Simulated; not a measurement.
# GeH₃S (doublet): B3LYP, wB97M-V over a scan of the distance Ge1–S2, cc-pVDZ, part 2 of 3

Gaussian basis; cc-pVDZ, all electrons in the functionals. Earlier steps stand in the parts before.

## (14) wB97M-V, 1.989 Å

The input, in.yaml:

```yaml
crystal:
  periodic: [false, false, false]
  atoms:
    - {symbol: Ge, position_ang: [0.034353, 0.014865, 0.602149]}
    - {symbol: S, position_ang: [-0.039632, -0.068075, -1.383744]}
    - {symbol: H, position_ang: [-0.846408, 1.187762, 1.103493]}
    - {symbol: H, position_ang: [-0.539058, -1.341201, 1.072058]}
    - {symbol: H, position_ang: [0.170492, 1.247817, -1.550853]}
basis:
  gaussian: {orbitals: cc-pVDZ}
magnetization: {spin_polarized: true, initial_magnetization: 1}
hamiltonian: {xc: {name: wB97M-V}}
output: {forces: true, orbitals: {seedname: orbitals}}
```

On the command line:

```console
dft run in.yaml --threads 1 --pin off --events-out ev --progress --plain --max-ram 2393MiB
```

The program printed:

```text
Functional definition: wB97M-V
  name "wB97M-V"
  cite "Mardirossian & Head-Gordon, J. Chem. Phys. 144, 214110 (2016) doi:10.1063/1.4952647"
  cite "Becke, J. Chem. Phys. 107, 8554 (1997) doi:10.1063/1.475007"
  cite "Vydrov & Van Voorhis, J. Chem. Phys. 133, 244103 (2010) doi:10.1063/1.3521275"
  # Of w^i u^j: cxij and so on, Table III.
  parameter omega = 0.3/bohr
  parameter cx = 0.15
  parameter cx01 = 1.007
  parameter cx10 = 0.259
  parameter css00 = 0.443
  parameter css04 = -1.437
  parameter css10 = -4.535
  parameter css20 = -3.390
  parameter css43 = 4.278
  parameter cos00 = 1.000
  parameter cos10 = 1.358
  parameter cos20 = 2.924
  parameter cos21 = -8.812
  parameter cos60 = -1.390
  parameter cos61 = 9.142
  parameter b = 6.0
  parameter c = 0.01
  gx(w, u) = 1 - cx + cx01*u + cx10*w
  gss(w, u) = css00 + css04*u^4 + css10*w + css20*w^2 + css43*w^4*u^3
  gos(w, u) = cos00 + cos10*w + (cos20 + cos21*u)*w^2 + (cos60 + cos61*u)*w^6
  exchange = spin_sum(e_x_unif_sr(omega)*gx(b97_w, b97_u_x)) + cx*exact_x_sr(omega) + exact_x_lr(omega)
  correlation = spin_sum(e_c_pw_mod_same_spin*gss(b97_w, b97_u_same))
      + integral(e_c_pw_mod_opposite_spin*gos(b97_w_opposite, b97_u_opposite)) + vv10(b, c)
651 factors; integrals over basis functions are off by at most 9.0e-4 eV
191 factors; integrals over basis functions are off by at most 7.8e-6 eV
mean field evaluation 1: about -67395.9641 eV, gradient 7.4e0 eV
mean field evaluation 2: about -67396.3083 eV, gradient 3.7e0 eV
mean field evaluation 4: about -67396.3995 eV, gradient 2.1e-1 eV
mean field evaluation 8: about -67396.4319 eV, gradient 1.2e-2 eV
mean field evaluation 16: about -67396.4319 eV, gradient 4.6e-5 eV
mean field -67396.43193567 eV, -2476.7731906937 hartree, gradient 1.6e-5 eV, S^2 0.752083; 0 other end points of the search recorded, 0 dependent functions left out
the calculation of the forces begins
reference -67396.43196893 eV, -2476.7731919159 hartree; 26, 25 occupied and 34, 35 virtual orbitals, 651 factors
Total energy: -67396.43196893 eV, -2476.7731919159 hartree
Atom 0 at     0.034353     0.014865     0.602149 Å, force     0.119434     0.143886     5.655518 eV/Å
Atom 1 at    -0.039632    -0.068075    -1.383744 Å, force    -0.187482    -0.414012    -5.664294 eV/Å
Atom 2 at    -0.846408     1.187762     1.103493 Å, force    -0.006364    -0.010291     0.115787 eV/Å
Atom 3 at    -0.539058    -1.341201     1.072058 Å, force     0.014107     0.020525     0.079776 eV/Å
Atom 4 at     0.170492     1.247817    -1.550853 Å, force     0.060305     0.259892    -0.186786 eV/Å
Dipole moment:     0.034713     0.184879    -0.022666 e Å
```

Wall time 16 s (1 thread of Arm Neoverse V1, shared host).

From the report: ⟨S²⟩ of the determinant 0.752 (pure doublet: 0.75).

## (15) wB97M-V, 2.221 Å

The input, in.yaml:

```yaml
crystal:
  periodic: [false, false, false]
  atoms:
    - {symbol: Ge, position_ang: [0.037001, 0.017833, 0.673218]}
    - {symbol: S, position_ang: [-0.045608, -0.074775, -1.544169]}
    - {symbol: H, position_ang: [-0.843760, 1.190730, 1.174562]}
    - {symbol: H, position_ang: [-0.536410, -1.338233, 1.143127]}
    - {symbol: H, position_ang: [0.164516, 1.241117, -1.711278]}
basis:
  gaussian: {orbitals: cc-pVDZ}
magnetization: {spin_polarized: true, initial_magnetization: 1}
hamiltonian: {xc: {name: wB97M-V}}
output: {orbitals: {seedname: orbitals}}
```

The command is unchanged.

The program printed, shortened:

```text
Functional definition: wB97M-V
  name "wB97M-V"
  cite "Mardirossian & Head-Gordon, J. Chem. Phys. 144, 214110 (2016) doi:10.1063/1.4952647"
  cite "Becke, J. Chem. Phys. 107, 8554 (1997) doi:10.1063/1.475007"
  cite "Vydrov & Van Voorhis, J. Chem. Phys. 133, 244103 (2010) doi:10.1063/1.3521275"
  # Of w^i u^j: cxij and so on, Table III.
[...]
  gx(w, u) = 1 - cx + cx01*u + cx10*w
[...]
651 factors; integrals over basis functions are off by at most 9.4e-4 eV
193 factors; integrals over basis functions are off by at most 8.1e-6 eV
[...]
mean field -67397.03069680 eV, -2476.7951947593 hartree, gradient 7.4e-5 eV, S^2 0.752297; 0 other end points of the search recorded, 0 dependent functions left out
reference -67397.03073087 eV, -2476.7951960112 hartree; 26, 25 occupied and 34, 35 virtual orbitals, 651 factors
Total energy: -67397.03073087 eV, -2476.7951960112 hartree
```

It took 16 s on 1 thread of Arm Neoverse V1, shared host.

From the report: ⟨S²⟩ of the determinant 0.752 (pure doublet: 0.75).

## (16) wB97M-V, 2.460 Å

The input, in.yaml:

```yaml
crystal:
  periodic: [false, false, false]
  atoms:
    - {symbol: Ge, position_ang: [0.039732, 0.020894, 0.746521]}
    - {symbol: S, position_ang: [-0.051773, -0.081686, -1.709636]}
    - {symbol: H, position_ang: [-0.841029, 1.193791, 1.247865]}
    - {symbol: H, position_ang: [-0.533679, -1.335172, 1.216430]}
    - {symbol: H, position_ang: [0.158351, 1.234206, -1.876745]}
basis:
  gaussian: {orbitals: cc-pVDZ}
magnetization: {spin_polarized: true, initial_magnetization: 1}
hamiltonian: {xc: {name: wB97M-V}}
output: {forces: true, orbitals: {seedname: orbitals}}
```

Launched as before.

The program printed:

```text
Functional definition: wB97M-V
  name "wB97M-V"
  cite "Mardirossian & Head-Gordon, J. Chem. Phys. 144, 214110 (2016) doi:10.1063/1.4952647"
  cite "Becke, J. Chem. Phys. 107, 8554 (1997) doi:10.1063/1.475007"
  cite "Vydrov & Van Voorhis, J. Chem. Phys. 133, 244103 (2010) doi:10.1063/1.3521275"
  # Of w^i u^j: cxij and so on, Table III.
  parameter omega = 0.3/bohr
  parameter cx = 0.15
  parameter cx01 = 1.007
  parameter cx10 = 0.259
  parameter css00 = 0.443
  parameter css04 = -1.437
  parameter css10 = -4.535
  parameter css20 = -3.390
  parameter css43 = 4.278
  parameter cos00 = 1.000
  parameter cos10 = 1.358
  parameter cos20 = 2.924
  parameter cos21 = -8.812
  parameter cos60 = -1.390
  parameter cos61 = 9.142
  parameter b = 6.0
  parameter c = 0.01
  gx(w, u) = 1 - cx + cx01*u + cx10*w
  gss(w, u) = css00 + css04*u^4 + css10*w + css20*w^2 + css43*w^4*u^3
  gos(w, u) = cos00 + cos10*w + (cos20 + cos21*u)*w^2 + (cos60 + cos61*u)*w^6
  exchange = spin_sum(e_x_unif_sr(omega)*gx(b97_w, b97_u_x)) + cx*exact_x_sr(omega) + exact_x_lr(omega)
  correlation = spin_sum(e_c_pw_mod_same_spin*gss(b97_w, b97_u_same))
      + integral(e_c_pw_mod_opposite_spin*gos(b97_w_opposite, b97_u_opposite)) + vv10(b, c)
651 factors; integrals over basis functions are off by at most 9.6e-4 eV
192 factors; integrals over basis functions are off by at most 9.0e-6 eV
mean field evaluation 1: about -67396.0019 eV, gradient 9.5e0 eV
mean field evaluation 2: about -67396.3898 eV, gradient 7.2e0 eV
mean field evaluation 4: about -67396.7281 eV, gradient 3.1e-1 eV
mean field evaluation 8: about -67396.7604 eV, gradient 7.3e-2 eV
mean field evaluation 16: about -67396.7608 eV, gradient 4.9e-4 eV
mean field -67396.76077554 eV, -2476.7852753357 hartree, gradient 6.0e-5 eV, S^2 0.753030; 0 other end points of the search recorded, 0 dependent functions left out
the calculation of the forces begins
reference -67396.76081043 eV, -2476.7852766179 hartree; 26, 25 occupied and 34, 35 virtual orbitals, 651 factors
Total energy: -67396.76081043 eV, -2476.7852766179 hartree
Atom 0 at     0.039732     0.020894     0.746521 Å, force     0.020912    -0.031412    -1.925403 eV/Å
Atom 1 at    -0.051773    -0.081686    -1.709636 Å, force    -0.027332    -0.277820     2.001822 eV/Å
Atom 2 at    -0.841029     1.193791     1.247865 Å, force    -0.020692    -0.015739    -0.066384 eV/Å
Atom 3 at    -0.533679    -1.335172     1.216430 Å, force    -0.025147     0.002583    -0.048795 eV/Å
Atom 4 at     0.158351     1.234206    -1.876745 Å, force     0.052259     0.322387     0.038760 eV/Å
Dipole moment:     0.035609     0.183879     0.336569 e Å
```

Run time: 19 s. Hardware: 1 thread of Arm Neoverse V1, shared host.

From the report: ⟨S²⟩ of the determinant 0.753 (pure doublet: 0.75).

From 2.221 Å: +6.2 kcal/mol.

## (17) wB97M-V, 2.685 Å

The input, in.yaml:

```yaml
crystal:
  periodic: [false, false, false]
  atoms:
    - {symbol: Ge, position_ang: [0.042301, 0.023775, 0.815488]}
    - {symbol: S, position_ang: [-0.057573, -0.088188, -1.865317]}
    - {symbol: H, position_ang: [-0.838460, 1.196672, 1.316832]}
    - {symbol: H, position_ang: [-0.531110, -1.332291, 1.285397]}
    - {symbol: H, position_ang: [0.152551, 1.227704, -2.032426]}
basis:
  gaussian: {orbitals: cc-pVDZ}
magnetization: {spin_polarized: true, initial_magnetization: 1}
hamiltonian: {xc: {name: wB97M-V}}
output: {forces: true, orbitals: {seedname: orbitals}}
```

Same command.

The program printed:

```text
Functional definition: wB97M-V
  name "wB97M-V"
  cite "Mardirossian & Head-Gordon, J. Chem. Phys. 144, 214110 (2016) doi:10.1063/1.4952647"
  cite "Becke, J. Chem. Phys. 107, 8554 (1997) doi:10.1063/1.475007"
  cite "Vydrov & Van Voorhis, J. Chem. Phys. 133, 244103 (2010) doi:10.1063/1.3521275"
  # Of w^i u^j: cxij and so on, Table III.
  parameter omega = 0.3/bohr
  parameter cx = 0.15
  parameter cx01 = 1.007
  parameter cx10 = 0.259
  parameter css00 = 0.443
  parameter css04 = -1.437
  parameter css10 = -4.535
  parameter css20 = -3.390
  parameter css43 = 4.278
  parameter cos00 = 1.000
  parameter cos10 = 1.358
  parameter cos20 = 2.924
  parameter cos21 = -8.812
  parameter cos60 = -1.390
  parameter cos61 = 9.142
  parameter b = 6.0
  parameter c = 0.01
  gx(w, u) = 1 - cx + cx01*u + cx10*w
  gss(w, u) = css00 + css04*u^4 + css10*w + css20*w^2 + css43*w^4*u^3
  gos(w, u) = cos00 + cos10*w + (cos20 + cos21*u)*w^2 + (cos60 + cos61*u)*w^6
  exchange = spin_sum(e_x_unif_sr(omega)*gx(b97_w, b97_u_x)) + cx*exact_x_sr(omega) + exact_x_lr(omega)
  correlation = spin_sum(e_c_pw_mod_same_spin*gss(b97_w, b97_u_same))
      + integral(e_c_pw_mod_opposite_spin*gos(b97_w_opposite, b97_u_opposite)) + vv10(b, c)
651 factors; integrals over basis functions are off by at most 9.7e-4 eV
192 factors; integrals over basis functions are off by at most 9.4e-6 eV
mean field evaluation 1: about -67395.1266 eV, gradient 1.1e1 eV
mean field evaluation 2: about -67395.5093 eV, gradient 1.0e1 eV
mean field evaluation 4: about -67396.1810 eV, gradient 3.9e-1 eV
mean field evaluation 8: about -67396.2151 eV, gradient 9.2e-2 eV
mean field evaluation 16: about -67396.2158 eV, gradient 1.5e-3 eV
mean field -67396.21581076 eV, -2476.7652482495 hartree, gradient 8.3e-5 eV, S^2 0.755375; 0 other end points of the search recorded, 0 dependent functions left out
the calculation of the forces begins
reference -67396.21584628 eV, -2476.7652495551 hartree; 26, 25 occupied and 34, 35 virtual orbitals, 651 factors
Total energy: -67396.21584628 eV, -2476.7652495551 hartree
Atom 0 at     0.042301     0.023775     0.815488 Å, force     0.076325    -0.025806    -2.539162 eV/Å
Atom 1 at    -0.057573    -0.088188    -1.865317 Å, force    -0.019883    -0.289767     2.584287 eV/Å
Atom 2 at    -0.838460     1.196672     1.316832 Å, force    -0.053552    -0.012491    -0.069249 eV/Å
Atom 3 at    -0.531110    -1.332291     1.285397 Å, force    -0.059953    -0.019465    -0.044215 eV/Å
Atom 4 at     0.152551     1.227704    -2.032426 Å, force     0.057063     0.347528     0.068339 eV/Å
Dipole moment:     0.035020     0.183774     0.490044 e Å
```

It took 21 s on 1 thread of Arm Neoverse V1, shared host.

From the report: ⟨S²⟩ of the determinant 0.755 (pure doublet: 0.75).

From 2.221 Å: +18.8 kcal/mol.

## (18) wB97M-V, 3.016 Å

The input, in.yaml:

```yaml
crystal:
  periodic: [false, false, false]
  atoms:
    - {symbol: Ge, position_ang: [0.046081, 0.028012, 0.916947]}
    - {symbol: S, position_ang: [-0.066105, -0.097753, -2.094341]}
    - {symbol: H, position_ang: [-0.834680, 1.200909, 1.418291]}
    - {symbol: H, position_ang: [-0.527330, -1.328054, 1.386856]}
    - {symbol: H, position_ang: [0.144019, 1.218139, -2.261450]}
basis:
  gaussian: {orbitals: cc-pVDZ}
magnetization: {spin_polarized: true, initial_magnetization: 1}
hamiltonian: {xc: {name: wB97M-V}}
output: {orbitals: {seedname: orbitals}}
```

Same command.

The program printed, shortened:

```text
Functional definition: wB97M-V
  name "wB97M-V"
  cite "Mardirossian & Head-Gordon, J. Chem. Phys. 144, 214110 (2016) doi:10.1063/1.4952647"
  cite "Becke, J. Chem. Phys. 107, 8554 (1997) doi:10.1063/1.475007"
  cite "Vydrov & Van Voorhis, J. Chem. Phys. 133, 244103 (2010) doi:10.1063/1.3521275"
  # Of w^i u^j: cxij and so on, Table III.
[...]
  gx(w, u) = 1 - cx + cx01*u + cx10*w
[...]
651 factors; integrals over basis functions are off by at most 9.9e-4 eV
192 factors; integrals over basis functions are off by at most 1.0e-5 eV
[...]
mean field -67395.35412531 eV, -2476.7335818933 hartree, gradient 2.6e-5 eV, S^2 0.788806; 4 other end points of the search recorded, 0 dependent functions left out
reference -67395.35416175 eV, -2476.7335832324 hartree; 26, 25 occupied and 34, 35 virtual orbitals, 651 factors
Total energy: -67395.35416175 eV, -2476.7335832324 hartree
```

Wall time 29 s (1 thread of Arm Neoverse V1, shared host).

From the report: ⟨S²⟩ of the determinant 0.789 (pure doublet: 0.75).

From 2.221 Å: +38.7 kcal/mol.

## (19) wB97M-V, 3.561 Å

The input, in.yaml:

```yaml
crystal:
  periodic: [false, false, false]
  atoms:
    - {symbol: Ge, position_ang: [0.052305, 0.034989, 1.084001]}
    - {symbol: S, position_ang: [-0.080154, -0.113502, -2.471435]}
    - {symbol: H, position_ang: [-0.828456, 1.207886, 1.585345]}
    - {symbol: H, position_ang: [-0.521106, -1.321077, 1.553910]}
    - {symbol: H, position_ang: [0.129970, 1.202390, -2.638544]}
basis:
  gaussian: {orbitals: cc-pVDZ}
magnetization: {spin_polarized: true, initial_magnetization: 1}
hamiltonian: {xc: {name: wB97M-V}}
output: {orbitals: {seedname: orbitals}}
```

Launched as before.

The program printed, shortened:

```text
Functional definition: wB97M-V
  name "wB97M-V"
  cite "Mardirossian & Head-Gordon, J. Chem. Phys. 144, 214110 (2016) doi:10.1063/1.4952647"
  cite "Becke, J. Chem. Phys. 107, 8554 (1997) doi:10.1063/1.475007"
  cite "Vydrov & Van Voorhis, J. Chem. Phys. 133, 244103 (2010) doi:10.1063/1.3521275"
  # Of w^i u^j: cxij and so on, Table III.
[...]
  gx(w, u) = 1 - cx + cx01*u + cx10*w
[...]
652 factors; integrals over basis functions are off by at most 1.0e-3 eV
193 factors; integrals over basis functions are off by at most 1.2e-5 eV
[...]
mean field -67394.56968089 eV, -2476.7047540928 hartree, gradient 7.1e-6 eV, S^2 0.881938; 4 other end points of the search recorded, 0 dependent functions left out
reference -67394.56971894 eV, -2476.7047554909 hartree; 26, 25 occupied and 34, 35 virtual orbitals, 652 factors
Total energy: -67394.56971894 eV, -2476.7047554909 hartree
```

It took 37 s on 1 thread of Arm Neoverse V1, shared host.

From the report: ⟨S²⟩ of the determinant 0.882 (pure doublet: 0.75).

From 2.221 Å: +56.8 kcal/mol.

## (20) wB97M-V, 4.171 Å

The input, in.yaml:

```yaml
crystal:
  periodic: [false, false, false]
  atoms:
    - {symbol: Ge, position_ang: [0.059270, 0.042798, 1.270980]}
    - {symbol: S, position_ang: [-0.095878, -0.131129, -2.893503]}
    - {symbol: H, position_ang: [-0.821491, 1.215695, 1.772324]}
    - {symbol: H, position_ang: [-0.514141, -1.313268, 1.740889]}
    - {symbol: H, position_ang: [0.114246, 1.184763, -3.060612]}
basis:
  gaussian: {orbitals: cc-pVDZ}
magnetization: {spin_polarized: true, initial_magnetization: 1}
hamiltonian: {xc: {name: wB97M-V}}
output: {forces: true, orbitals: {seedname: orbitals}}
```

Same command.

The program printed:

```text
Functional definition: wB97M-V
  name "wB97M-V"
  cite "Mardirossian & Head-Gordon, J. Chem. Phys. 144, 214110 (2016) doi:10.1063/1.4952647"
  cite "Becke, J. Chem. Phys. 107, 8554 (1997) doi:10.1063/1.475007"
  cite "Vydrov & Van Voorhis, J. Chem. Phys. 133, 244103 (2010) doi:10.1063/1.3521275"
  # Of w^i u^j: cxij and so on, Table III.
  parameter omega = 0.3/bohr
  parameter cx = 0.15
  parameter cx01 = 1.007
  parameter cx10 = 0.259
  parameter css00 = 0.443
  parameter css04 = -1.437
  parameter css10 = -4.535
  parameter css20 = -3.390
  parameter css43 = 4.278
  parameter cos00 = 1.000
  parameter cos10 = 1.358
  parameter cos20 = 2.924
  parameter cos21 = -8.812
  parameter cos60 = -1.390
  parameter cos61 = 9.142
  parameter b = 6.0
  parameter c = 0.01
  gx(w, u) = 1 - cx + cx01*u + cx10*w
  gss(w, u) = css00 + css04*u^4 + css10*w + css20*w^2 + css43*w^4*u^3
  gos(w, u) = cos00 + cos10*w + (cos20 + cos21*u)*w^2 + (cos60 + cos61*u)*w^6
  exchange = spin_sum(e_x_unif_sr(omega)*gx(b97_w, b97_u_x)) + cx*exact_x_sr(omega) + exact_x_lr(omega)
  correlation = spin_sum(e_c_pw_mod_same_spin*gss(b97_w, b97_u_same))
      + integral(e_c_pw_mod_opposite_spin*gos(b97_w_opposite, b97_u_opposite)) + vv10(b, c)
653 factors; integrals over basis functions are off by at most 1.0e-3 eV
193 factors; integrals over basis functions are off by at most 1.3e-5 eV
mean field evaluation 1: about -67389.0301 eV, gradient 1.8e1 eV
mean field evaluation 2: about -67356.1455 eV, gradient 4.7e1 eV
mean field evaluation 4: about -67393.1954 eV, gradient 3.0e0 eV
mean field evaluation 8: about -67394.3083 eV, gradient 3.8e-1 eV
mean field evaluation 16: about -67394.3418 eV, gradient 6.9e-2 eV
mean field evaluation 32: about -67394.3551 eV, gradient 2.0e-5 eV
mean field -67394.35511451 eV, -2476.6968689238 hartree, gradient 2.7e-6 eV, S^2 0.763341; 4 other end points of the search recorded, 0 dependent functions left out
the calculation of the forces begins
reference -67394.35515469 eV, -2476.6968704001 hartree; 26, 25 occupied and 34, 35 virtual orbitals, 653 factors
Total energy: -67394.35515469 eV, -2476.6968704001 hartree
Atom 0 at     0.059270     0.042798     1.270980 Å, force     1.682725     0.269149    -1.237614 eV/Å
Atom 1 at    -0.095878    -0.131129    -2.893503 Å, force    -0.069471    -0.381901     0.181746 eV/Å
Atom 2 at    -0.821491     1.215695     1.772324 Å, force    -0.825943    -0.142721     0.532169 eV/Å
Atom 3 at    -0.514141    -1.313268     1.740889 Å, force    -0.854430    -0.126750     0.555213 eV/Å
Atom 4 at     0.114246     1.184763    -3.060612 Å, force     0.067119     0.382223    -0.031514 eV/Å
Dipole moment:    -0.068876     0.176431     0.041308 e Å
```

It took 36 s on 1 thread of Arm Neoverse V1, shared host.

From the report: ⟨S²⟩ of the determinant 0.763 (pure doublet: 0.75).

From 2.221 Å: +61.7 kcal/mol.

## (21) wB97M-V, 4.797 Å

The input, in.yaml:

```yaml
crystal:
  periodic: [false, false, false]
  atoms:
    - {symbol: Ge, position_ang: [0.066419, 0.050812, 1.462863]}
    - {symbol: S, position_ang: [-0.112014, -0.149219, -3.326642]}
    - {symbol: H, position_ang: [-0.814342, 1.223709, 1.964207]}
    - {symbol: H, position_ang: [-0.506992, -1.305254, 1.932772]}
    - {symbol: H, position_ang: [0.098110, 1.166673, -3.493751]}
basis:
  gaussian: {orbitals: cc-pVDZ}
magnetization: {spin_polarized: true, initial_magnetization: 1}
hamiltonian: {xc: {name: wB97M-V}}
output: {orbitals: {seedname: orbitals}}
```

The command is unchanged.

The program printed, shortened:

```text
Functional definition: wB97M-V
  name "wB97M-V"
  cite "Mardirossian & Head-Gordon, J. Chem. Phys. 144, 214110 (2016) doi:10.1063/1.4952647"
  cite "Becke, J. Chem. Phys. 107, 8554 (1997) doi:10.1063/1.475007"
  cite "Vydrov & Van Voorhis, J. Chem. Phys. 133, 244103 (2010) doi:10.1063/1.3521275"
  # Of w^i u^j: cxij and so on, Table III.
[...]
  gx(w, u) = 1 - cx + cx01*u + cx10*w
[...]
653 factors; integrals over basis functions are off by at most 1.0e-3 eV
193 factors; integrals over basis functions are off by at most 1.1e-5 eV
[...]
mean field -67394.29869761 eV, -2476.6947956407 hartree, gradient 2.5e-6 eV, S^2 0.751855; 4 other end points of the search recorded, 0 dependent functions left out
reference -67394.29873971 eV, -2476.6947971879 hartree; 26, 25 occupied and 34, 35 virtual orbitals, 653 factors
Total energy: -67394.29873971 eV, -2476.6947971879 hartree
```

Wall time 37 s (1 thread of Arm Neoverse V1, shared host).

From the report: ⟨S²⟩ of the determinant 0.752 (pure doublet: 0.75).

From 2.221 Å: +63.0 kcal/mol.

(Part 2 of 3 ends here.)
